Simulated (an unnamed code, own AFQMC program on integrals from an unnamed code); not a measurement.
# The tin atom (triplet): quantum Monte Carlo beside coupled cluster, def2-TZVP

How near does AFQMC come to the top of the ladder for the tin atom (triplet)?

Program: unnamed code, Gaussian basis, and an in-house AFQMC program on its integrals; all values are calculated. Level of theory: def2-TZVP, frozen cores. These are calculated values, not measurements.

Plan: Full CI; PBE (unrestricted); r2SCAN (unrestricted); PBE0 (unrestricted); B3LYP (unrestricted); wB97M-V (unrestricted); B2PLYP (unrestricted); CCSD(T) on UHF; Full CI; Full CI (quintet); CCSDT(Q) on UHF; Phaseless AFQMC, CISD trial on UHF; Phaseless AFQMC, single-determinant trial on UHF; Free-projection AFQMC, CISD trial on UHF.

### 1 The atom

A free atom, in its lowest state of this spin that the program finds. No spin-orbit coupling is included. Elements past krypton take def2 core potentials.

1 atom, charge 0, spin multiplicity 3.

### 2 Full CI

The input, in.yaml:

```yaml
crystal:
  periodic: [false, false, false]
  atoms:
    - {symbol: Sn, position_ang: [0.000000, 0.000000, 0.000000]}
basis:
  gaussian: {orbitals: def2-TZVP}
magnetization: {spin_polarized: false, initial_magnetization: 2}
correlation: {method: fci, electrons: outside_noble_gas}
```

The run is started by

```
dft run in.yaml --threads 1 --pin off --events-out ev --progress --plain --max-ram 24576MiB --backend cuda --devices 0, --max-vram 18GiB
```

The program printed:

```text
Functional definition: HF
  name "HF"
  cite "Fock, Z. Phys. 61, 126 (1930) doi:10.1007/BF01340294"
  parent pbe
  exchange = exact_x
  correlation = 0
471 factors; integrals over basis functions are off by at most 3.0e-8 eV
mean field evaluation 1: about -5804.9055 eV, gradient 3.4e0 eV
mean field evaluation 2: about -5804.9055 eV, gradient 3.4e0 eV
mean field evaluation 4: about -5805.1724 eV, gradient 5.8e-1 eV
mean field evaluation 8: about -5805.1729 eV, gradient 1.5e-2 eV
mean field evaluation 16: about -5805.1742 eV, gradient 2.9e-1 eV
mean field evaluation 32: about -5805.1729 eV, gradient 1.5e-3 eV
mean field -5805.17294358 eV, -213.3361707891 hartree, gradient 1.1e-6 eV, S^2 2.000000; 3 other end points of the search recorded, 0 dependent functions left out
9 core orbitals not correlated: weight in the atoms' cores, before any rotation towards them, 1.000 or more for the frozen orbitals, at most 0.000 for the correlated occupied ones
reference -5805.17294358 eV, -213.3361707891 hartree; 3, 1 occupied and 38, 40 virtual orbitals, 471 factors
state -5806.83508778 eV, -213.3972534616 hartree
Total energy: -5806.83508778 eV, -213.3972534616 hartree
```

Wall time 22 s (1 × NVIDIA H100 80GB HBM3 with 1 thread of AMD EPYC 7R13 (Zen 3), shared host); peak host memory 1.5 GiB.

From the report: 83,688 determinants, symmetry B2g.

### 3 PBE (unrestricted)

The input, in.yaml:

```yaml
crystal:
  periodic: [false, false, false]
  atoms:
    - {symbol: Sn, position_ang: [0.000000, 0.000000, 0.000000]}
basis:
  gaussian: {orbitals: def2-TZVP}
magnetization: {spin_polarized: true, initial_magnetization: 2}
hamiltonian: {xc: {name: PBE}}
output: {orbitals: {seedname: orbitals}}
```

The run is started by

```
dft run in.yaml --threads 1 --pin off --events-out ev --progress --plain --max-ram 8192MiB --backend cpu
```

The program printed:

```text
Functional definition: PBE
  name "PBE"
  cite "Perdew, Burke & Ernzerhof, Phys. Rev. Lett. 77, 3865 (1996) doi:10.1103/PhysRevLett.77.3865"
  parent pbe
  parameter kappa = 0.804
  parameter beta = 0.06672455060314922
  exchange = pbe_x(kappa = kappa, mu = beta*pi^2/3)
  correlation = pbe_c(beta = beta)
379 factors; their error is unknown
mean field evaluation 1: about -5829.9464 eV, gradient 3.1e0 eV
mean field evaluation 2: about -5830.0172 eV, gradient 8.8e-1 eV
mean field evaluation 4: about -5830.0256 eV, gradient 3.2e-2 eV
mean field evaluation 8: about -5830.0218 eV, gradient 4.4e-4 eV
mean field evaluation 16: about -5830.0218 eV, gradient 9.3e-4 eV
mean field -5830.02176870 eV, -214.2493482692 hartree, gradient 2.8e-5 eV, S^2 2.001799; 2 other end points of the search recorded, 0 dependent functions left out
reference -5830.02179865 eV, -214.2493493698 hartree; 12, 10 occupied and 38, 40 virtual orbitals, 379 factors
Total energy: -5830.02179865 eV, -214.2493493698 hartree
```

Run time: 1.2 s. Hardware: 1 thread of AMD EPYC 7R13 (Zen 3), shared host; peak memory 1.5 GiB.

From the report: ⟨S²⟩ of the determinant 2.002 (pure triplet: 2.00).

### 4 r2SCAN (unrestricted)

Edit in.yaml of step 3 so:

```diff
@@ -7,3 +7,2 @@
 magnetization: {spin_polarized: true, initial_magnetization: 2}
-hamiltonian: {xc: {name: PBE}}
-output: {orbitals: {seedname: orbitals}}
+hamiltonian: {xc: {name: r2SCAN}}
```

The command is unchanged.

The program printed:

```text
Functional definition: r2SCAN
  name "r2SCAN"
  cite "Furness, Kaplan, Ning, Perdew & Sun, J. Phys. Chem. Lett. 11, 8208 (2020) doi:10.1021/acs.jpclett.0c02405"
  cite "Furness, Kaplan, Ning, Perdew & Sun, J. Phys. Chem. Lett. 11, 9248 (2020) doi:10.1021/acs.jpclett.0c03077"
  parent r2scan
  parameter k0 = 0.174
  parameter k1 = 0.065
  parameter a1 = 4.9479
  exchange = r2scan_x(k0 = k0, k1 = k1, a1 = a1)
  correlation = r2scan_c
379 factors; their error is unknown
mean field evaluation 1: about -5832.1535 eV, gradient 3.1e0 eV
mean field evaluation 2: about -5832.2263 eV, gradient 1.6e0 eV
mean field evaluation 4: about -5832.2366 eV, gradient 6.1e-2 eV
mean field evaluation 8: about -5832.2338 eV, gradient 7.9e-4 eV
mean field evaluation 16: about -5832.2338 eV, gradient 1.7e-4 eV
mean field evaluation 32: about -5832.2380 eV, gradient 8.6e-2 eV
mean field -5832.23383501 eV, -214.3306402065 hartree, gradient 6.8e-6 eV, S^2 2.004914; 3 other end points of the search recorded, 0 dependent functions left out
reference -5832.23384854 eV, -214.3306407036 hartree; 12, 10 occupied and 38, 40 virtual orbitals, 379 factors
Total energy: -5832.23384854 eV, -214.3306407036 hartree
```

Run time: 2.8 s. Hardware: 1 thread of AMD EPYC 7R13 (Zen 3), shared host; peak memory 1.5 GiB.

From the report: ⟨S²⟩ of the determinant 2.005 (pure triplet: 2.00).

### 5 PBE0 (unrestricted)

Edit in.yaml of step 4 so:

```diff
@@ -7,2 +7,3 @@
 magnetization: {spin_polarized: true, initial_magnetization: 2}
-hamiltonian: {xc: {name: r2SCAN}}
+hamiltonian: {xc: {name: PBE0}}
+output: {orbitals: {seedname: orbitals}}
```

Same command.

The program printed:

```text
Functional definition: PBE0
  name "PBE0"
  cite "Adamo & Barone, J. Chem. Phys. 110, 6158 (1999) doi:10.1063/1.478522"
  cite "Perdew, Burke & Ernzerhof, Phys. Rev. Lett. 77, 3865 (1996) doi:10.1103/PhysRevLett.77.3865"
  parent pbe
  parameter a = 0.25
  parameter kappa = 0.804
  parameter beta = 0.06672455060314922
  exchange = (1 - a)*pbe_x(kappa = kappa, mu = beta*pi^2/3) + a*exact_x
  correlation = pbe_c(beta = beta)
424 factors; their error is unknown
mean field evaluation 1: about -5830.1408 eV, gradient 2.5e0 eV
mean field evaluation 2: about -5830.1852 eV, gradient 7.5e-1 eV
mean field evaluation 4: about -5830.1884 eV, gradient 3.2e-2 eV
mean field evaluation 8: about -5830.2761 eV, gradient 1.7e-3 eV
mean field evaluation 16: about -5830.2761 eV, gradient 2.0e-4 eV
mean field -5830.27613653 eV, -214.2586961143 hartree, gradient 9.7e-6 eV, S^2 2.003207; 1 other end points of the search recorded, 0 dependent functions left out
reference -5830.27615908 eV, -214.2586969429 hartree; 12, 10 occupied and 38, 40 virtual orbitals, 424 factors
Total energy: -5830.27615908 eV, -214.2586969429 hartree
```

Wall time 1 s (1 thread of AMD EPYC 7R13 (Zen 3), shared host); peak memory 1.5 GiB.

From the report: ⟨S²⟩ of the determinant 2.003 (pure triplet: 2.00).

### 6 B3LYP (unrestricted)

Edit in.yaml of step 5 so:

```diff
@@ -7,3 +7,2 @@
 magnetization: {spin_polarized: true, initial_magnetization: 2}
-hamiltonian: {xc: {name: PBE0}}
-output: {orbitals: {seedname: orbitals}}
+hamiltonian: {xc: {name: B3LYP}}
```

Same command.

The program printed:

```text
Functional definition: B3LYP
  name "B3LYP"
  cite "Stephens, Devlin, Chabalowski & Frisch, J. Phys. Chem. 98, 11623 (1994) doi:10.1021/j100096a001"
  cite "Becke, Phys. Rev. A 38, 3098 (1988) doi:10.1103/PhysRevA.38.3098"
  cite "Lee, Yang & Parr, Phys. Rev. B 37, 785 (1988) doi:10.1103/PhysRevB.37.785"
  cite "Vosko, Wilk & Nusair, Can. J. Phys. 58, 1200 (1980) doi:10.1139/p80-159"
  parameter a0 = 0.2
  parameter ax = 0.72
  parameter ac = 0.81
  exchange = (1 - a0 - ax)*slater_x + ax*b88_x + a0*exact_x
  correlation = (1 - ac)*vwn_rpa_c + ac*lyp_c
393 factors; their error is unknown
mean field evaluation 1: about -5832.0265 eV, gradient 2.6e0 eV
mean field evaluation 2: about -5832.0739 eV, gradient 7.3e-1 eV
mean field evaluation 4: about -5832.0775 eV, gradient 2.8e-2 eV
mean field evaluation 8: about -5832.1473 eV, gradient 8.3e-4 eV
mean field evaluation 16: about -5832.1473 eV, gradient 5.7e-4 eV
mean field -5832.14728312 eV, -214.3274594834 hartree, gradient 4.3e-5 eV, S^2 2.001984; 1 other end points of the search recorded, 0 dependent functions left out
reference -5832.14743291 eV, -214.3274649880 hartree; 12, 10 occupied and 38, 40 virtual orbitals, 393 factors
Total energy: -5832.14743291 eV, -214.3274649880 hartree
```

Wall time 1.1 s (1 thread of AMD EPYC 7R13 (Zen 3), shared host); peak memory 1.5 GiB.

From the report: ⟨S²⟩ of the determinant 2.002 (pure triplet: 2.00).

### 7 wB97M-V (unrestricted)

Edit in.yaml of step 6 so:

```diff
@@ -7,2 +7,3 @@
 magnetization: {spin_polarized: true, initial_magnetization: 2}
-hamiltonian: {xc: {name: B3LYP}}
+hamiltonian: {xc: {name: wB97M-V}}
+output: {orbitals: {seedname: orbitals}}
```

Same command.

The program printed:

```text
Functional definition: wB97M-V
  name "wB97M-V"
  cite "Mardirossian & Head-Gordon, J. Chem. Phys. 144, 214110 (2016) doi:10.1063/1.4952647"
  cite "Becke, J. Chem. Phys. 107, 8554 (1997) doi:10.1063/1.475007"
  cite "Vydrov & Van Voorhis, J. Chem. Phys. 133, 244103 (2010) doi:10.1063/1.3521275"
  # Of w^i u^j: cxij and so on, Table III.
  parameter omega = 0.3/bohr
  parameter cx = 0.15
  parameter cx01 = 1.007
  parameter cx10 = 0.259
  parameter css00 = 0.443
  parameter css04 = -1.437
  parameter css10 = -4.535
  parameter css20 = -3.390
  parameter css43 = 4.278
  parameter cos00 = 1.000
  parameter cos10 = 1.358
  parameter cos20 = 2.924
  parameter cos21 = -8.812
  parameter cos60 = -1.390
  parameter cos61 = 9.142
  parameter b = 6.0
  parameter c = 0.01
  gx(w, u) = 1 - cx + cx01*u + cx10*w
  gss(w, u) = css00 + css04*u^4 + css10*w + css20*w^2 + css43*w^4*u^3
  gos(w, u) = cos00 + cos10*w + (cos20 + cos21*u)*w^2 + (cos60 + cos61*u)*w^6
  exchange = spin_sum(e_x_unif_sr(omega)*gx(b97_w, b97_u_x)) + cx*exact_x_sr(omega) + exact_x_lr(omega)
  correlation = spin_sum(e_c_pw_mod_same_spin*gss(b97_w, b97_u_same))
      + integral(e_c_pw_mod_opposite_spin*gos(b97_w_opposite, b97_u_opposite)) + vv10(b, c)
393 factors; their error is unknown
87 factors; integrals over basis functions are off by at most 2.0e-5 eV
mean field evaluation 1: about -5828.7342 eV, gradient 2.5e0 eV
mean field evaluation 2: about -5828.7937 eV, gradient 5.6e-1 eV
mean field evaluation 4: about -5828.7992 eV, gradient 5.6e-2 eV
mean field evaluation 8: about -5828.8504 eV, gradient 1.8e-3 eV
mean field -5828.85041874 eV, -214.2063019518 hartree, gradient 5.6e-5 eV, S^2 2.003349; 0 other end points of the search recorded, 0 dependent functions left out
reference -5828.85044602 eV, -214.2063029546 hartree; 12, 10 occupied and 38, 40 virtual orbitals, 393 factors
Total energy: -5828.85044602 eV, -214.2063029546 hartree
```

Wall time 2.6 s (1 thread of AMD EPYC 7R13 (Zen 3), shared host); peak memory 1.5 GiB.

From the report: ⟨S²⟩ of the determinant 2.003 (pure triplet: 2.00).

### 8 B2PLYP (unrestricted)

Edit in.yaml of step 7 so:

```diff
@@ -7,3 +7,3 @@
 magnetization: {spin_polarized: true, initial_magnetization: 2}
-hamiltonian: {xc: {name: wB97M-V}}
-output: {orbitals: {seedname: orbitals}}
+hamiltonian: {xc: {name: B2PLYP}}
+correlation: {electrons: outside_noble_gas}
```

Launched as before.

The program printed:

```text
Functional definition: B2PLYP
  name "B2PLYP"
  cite "Grimme, J. Chem. Phys. 124, 034108 (2006) doi:10.1063/1.2148954"
  cite "Becke, Phys. Rev. A 38, 3098 (1988) doi:10.1103/PhysRevA.38.3098"
  cite "Lee, Yang & Parr, Phys. Rev. B 37, 785 (1988) doi:10.1103/PhysRevB.37.785"
  parameter a = 0.53
  parameter c = 0.27
  exchange = (1 - a)*b88_x + a*exact_x
  correlation = (1 - c)*lyp_c + c*(mp2_os + mp2_ss)
315 factors; integrals over basis functions are off by at most 1.2e-4 eV
mean field evaluation 1: about -5822.1177 eV, gradient 2.6e0 eV
mean field evaluation 2: about -5822.1185 eV, gradient 2.6e0 eV
mean field evaluation 4: about -5822.1828 eV, gradient 3.8e-1 eV
mean field evaluation 8: about -5822.1833 eV, gradient 3.2e-3 eV
mean field evaluation 16: about -5822.1833 eV, gradient 2.5e-6 eV
mean field -5822.18326029 eV, -213.9612883980 hartree, gradient 2.5e-6 eV, S^2 2.004619; 0 other end points of the search recorded, 0 dependent functions left out
9 core orbitals not correlated: weight in the atoms' cores, before any rotation towards them, 1.000 or more for the frozen orbitals, at most 0.000 for the correlated occupied ones
reference -5822.18335435 eV, -213.9612918549 hartree; 3, 1 occupied and 38, 40 virtual orbitals, 315 factors
second order -1.48433323 eV of doubles, -0.00000000 eV of singles
Total energy: -5822.58412433 eV, -213.9760198798 hartree
```

Run time: 1 s. Hardware: 1 thread of AMD EPYC 7R13 (Zen 3), shared host; peak memory 1.5 GiB.

From the report: ⟨S²⟩ of the determinant 2.005 (pure triplet: 2.00).

### 9 CCSD(T) on UHF

The input, in.yaml:

```yaml
crystal:
  periodic: [false, false, false]
  atoms:
    - {symbol: Sn, position_ang: [0.000000, 0.000000, 0.000000]}
basis:
  gaussian: {orbitals: def2-TZVP}
magnetization: {spin_polarized: true, initial_magnetization: 2}
correlation: {method: ccsd_t, electrons: outside_noble_gas, hamiltonian_folder: ham}
```

The run is started by

```
dft run in.yaml --threads 1 --pin off --events-out ev --progress --plain --max-ram 24576MiB --backend cuda --devices 0, --max-vram 18GiB
```

The program printed:

```text
Functional definition: HF
  name "HF"
  cite "Fock, Z. Phys. 61, 126 (1930) doi:10.1007/BF01340294"
  parent pbe
  exchange = exact_x
  correlation = 0
315 factors; integrals over basis functions are off by at most 1.2e-4 eV
mean field evaluation 1: about -5805.0788 eV, gradient 3.7e0 eV
mean field evaluation 2: about -5805.0797 eV, gradient 3.7e0 eV
mean field evaluation 4: about -5805.2746 eV, gradient 2.0e-1 eV
mean field evaluation 8: about -5805.2749 eV, gradient 1.2e-6 eV
mean field evaluation 16: about -5805.2748 eV, gradient 6.3e-2 eV
mean field evaluation 32: about -5805.2749 eV, gradient 2.6e-3 eV
mean field evaluation 64: about -5805.2749 eV, gradient 2.4e-4 eV
mean field -5805.27487213 eV, -213.3399165943 hartree, gradient 2.8e-6 eV, S^2 2.011832; 4 other end points of the search recorded, 0 dependent functions left out
9 core orbitals not correlated: weight in the atoms' cores, before any rotation towards them, 1.000 or more for the frozen orbitals, at most 0.000 for the correlated occupied ones
reference -5805.27487213 eV, -213.3399165943 hartree; 3, 1 occupied and 38, 40 virtual orbitals, 315 factors
second order -1.17020368 eV of doubles, -0.00000000 eV of singles
cycle   1  -1.41828070 eV  change   -2.5e-1 eV  update   4.8e-2
cycle   2  -1.51605210 eV  change   -9.8e-2 eV  update   1.8e-2
cycle   3  -1.52200465 eV  change   -6.0e-3 eV  update   4.2e-3
cycle   4  -1.52302762 eV  change   -1.0e-3 eV  update   8.5e-4
cycle   5  -1.52271169 eV  change    3.2e-4 eV  update   1.5e-4
cycle   6  -1.52285758 eV  change   -1.5e-4 eV  update   3.3e-5
cycle   7  -1.52281954 eV  change    3.8e-5 eV  update   6.2e-6
cycle   8  -1.52282568 eV  change   -6.1e-6 eV  update   1.1e-6
cycle   9  -1.52282531 eV  change    3.7e-7 eV  update   2.2e-7
perturbative correction -0.04182003 eV, -0.0015368578 hartree
Total energy: -5806.83951747 eV, -213.3974162499 hartree
```

Wall time 19 s (1 × NVIDIA H100 80GB HBM3 with 1 thread of AMD EPYC 7R13 (Zen 3), shared host); peak host memory 1.5 GiB.

From the report: ⟨S²⟩ of the determinant 2.012 (pure triplet: 2.00); correlation -1.5646 eV; T1 0.009; largest double amplitude 0.08.

This run also writes the integrals to the folder ham.

### 10 Full CI

The input, in.yaml:

```yaml
hamiltonian:
  integrals:
    folder: ../ham
correlation: {method: fci}
```

The command is unchanged.

The program printed:

```text
Functional definition: HF
  name "HF"
  cite "Fock, Z. Phys. 61, 126 (1930) doi:10.1007/BF01340294"
  parent pbe
  exchange = exact_x
  correlation = 0
reference -5805.27487213 eV, -213.3399165943 hartree; 3, 1 occupied and 38, 40 virtual orbitals, 315 factors
state -5806.85266558 eV, -213.3978994341 hartree
Total energy: -5806.85266558 eV, -213.3978994341 hartree
```

Wall time 12 s (1 × NVIDIA H100 80GB HBM3 with 1 thread of AMD EPYC 7R13 (Zen 3), shared host); peak host memory 1.5 GiB.

From the report: 54,466 determinants.

### 11 Full CI (quintet)

The input, in.yaml:

```yaml
crystal:
  periodic: [false, false, false]
  atoms:
    - {symbol: Sn, position_ang: [0.000000, 0.000000, 0.000000]}
basis:
  gaussian: {orbitals: def2-TZVP}
magnetization: {spin_polarized: false, initial_magnetization: 4}
correlation: {method: fci, electrons: outside_noble_gas}
```

The command is unchanged.

The program printed:

```text
Functional definition: HF
  name "HF"
  cite "Fock, Z. Phys. 61, 126 (1930) doi:10.1007/BF01340294"
  parent pbe
  exchange = exact_x
  correlation = 0
471 factors; integrals over basis functions are off by at most 3.0e-8 eV
mean field evaluation 1: about -5801.0226 eV, gradient 8.8e0 eV
mean field evaluation 2: about -5801.0226 eV, gradient 8.8e0 eV
mean field evaluation 4: about -5802.2163 eV, gradient 7.3e-1 eV
mean field evaluation 8: about -5802.2175 eV, gradient 4.1e-5 eV
mean field -5802.21754137 eV, -213.2275617610 hartree, gradient 4.7e-7 eV, S^2 6.000000; 0 other end points of the search recorded, 0 dependent functions left out
mean field evaluation 16: about -5802.1386 eV, gradient 3.5e0 eV
9 core orbitals not correlated: weight in the atoms' cores, before any rotation towards them, 1.000 or more for the frozen orbitals, at most 0.000 for the correlated occupied ones
reference -5802.21754137 eV, -213.2275617610 hartree; 4, 0 occupied and 37, 41 virtual orbitals, 471 factors
state -5802.80054130 eV, -213.2489866134 hartree
Total energy: -5802.80054130 eV, -213.2489866134 hartree
```

It took 21 s on 1 × NVIDIA H100 80GB HBM3 with 1 thread of AMD EPYC 7R13 (Zen 3), shared host; peak host memory 1.5 GiB.

From the report: 12,886 determinants, symmetry Au.

### 12 CCSDT(Q) on UHF

The input, in.yaml:

```yaml
crystal:
  periodic: [false, false, false]
  atoms:
    - {symbol: Sn, position_ang: [0.000000, 0.000000, 0.000000]}
basis:
  gaussian: {orbitals: def2-TZVP}
magnetization: {spin_polarized: true, initial_magnetization: 2}
correlation: {method: ccsdt_q, electrons: outside_noble_gas}
```

Same command.

The program printed:

```text
Functional definition: HF
  name "HF"
  cite "Fock, Z. Phys. 61, 126 (1930) doi:10.1007/BF01340294"
  parent pbe
  exchange = exact_x
  correlation = 0
471 factors; integrals over basis functions are off by at most 3.0e-8 eV
mean field evaluation 1: about -5805.0787 eV, gradient 3.7e0 eV
mean field evaluation 2: about -5805.0797 eV, gradient 3.7e0 eV
mean field evaluation 4: about -5805.2746 eV, gradient 2.0e-1 eV
mean field evaluation 8: about -5805.2749 eV, gradient 1.2e-6 eV
mean field evaluation 16: about -5805.2748 eV, gradient 6.3e-2 eV
mean field evaluation 32: about -5805.2749 eV, gradient 4.5e-7 eV
mean field evaluation 64: about -5805.0800 eV, gradient 3.7e0 eV
mean field -5805.27487323 eV, -213.3399166347 hartree, gradient 2.8e-6 eV, S^2 2.011832; 4 other end points of the search recorded, 0 dependent functions left out
9 core orbitals not correlated: weight in the atoms' cores, before any rotation towards them, 1.000 or more for the frozen orbitals, at most 0.000 for the correlated occupied ones
reference -5805.27487323 eV, -213.3399166347 hartree; 3, 1 occupied and 38, 40 virtual orbitals, 471 factors
second order -1.17020651 eV of doubles, -0.00000000 eV of singles
cycle   1  -1.41827875 eV  change   -2.5e-1 eV  update   5.1e-2
cycle   2  -1.57155623 eV  change   -1.5e-1 eV  update   2.2e-2
cycle   3  -1.57592017 eV  change   -4.4e-3 eV  update   3.9e-3
cycle   4  -1.57743956 eV  change   -1.5e-3 eV  update   1.0e-3
cycle   5  -1.57665885 eV  change    7.8e-4 eV  update   3.0e-4
cycle   6  -1.57675877 eV  change   -1.0e-4 eV  update   6.7e-5
cycle   7  -1.57676241 eV  change   -3.6e-6 eV  update   1.4e-5
cycle   8  -1.57675730 eV  change    5.1e-6 eV  update   3.9e-6
cycle   9  -1.57675978 eV  change   -2.5e-6 eV  update   1.3e-6
cycle  10  -1.57675921 eV  change    5.7e-7 eV  update   4.7e-7
cycle  11  -1.57675922 eV  change   -1.2e-8 eV  update   1.6e-7
perturbative correction -0.00082436 eV, -0.0000302946 hartree
Total energy: -5806.85245682 eV, -213.3978917620 hartree
```

It took 7.5 s on 1 × NVIDIA H100 80GB HBM3 with 1 thread of AMD EPYC 7R13 (Zen 3), shared host; peak host memory 1.5 GiB.

From the report: ⟨S²⟩ of the determinant 2.012 (pure triplet: 2.00); correlation -1.5776 eV; T1 0.009; largest double amplitude 0.09.

(Part 1 of 2 ends here.)
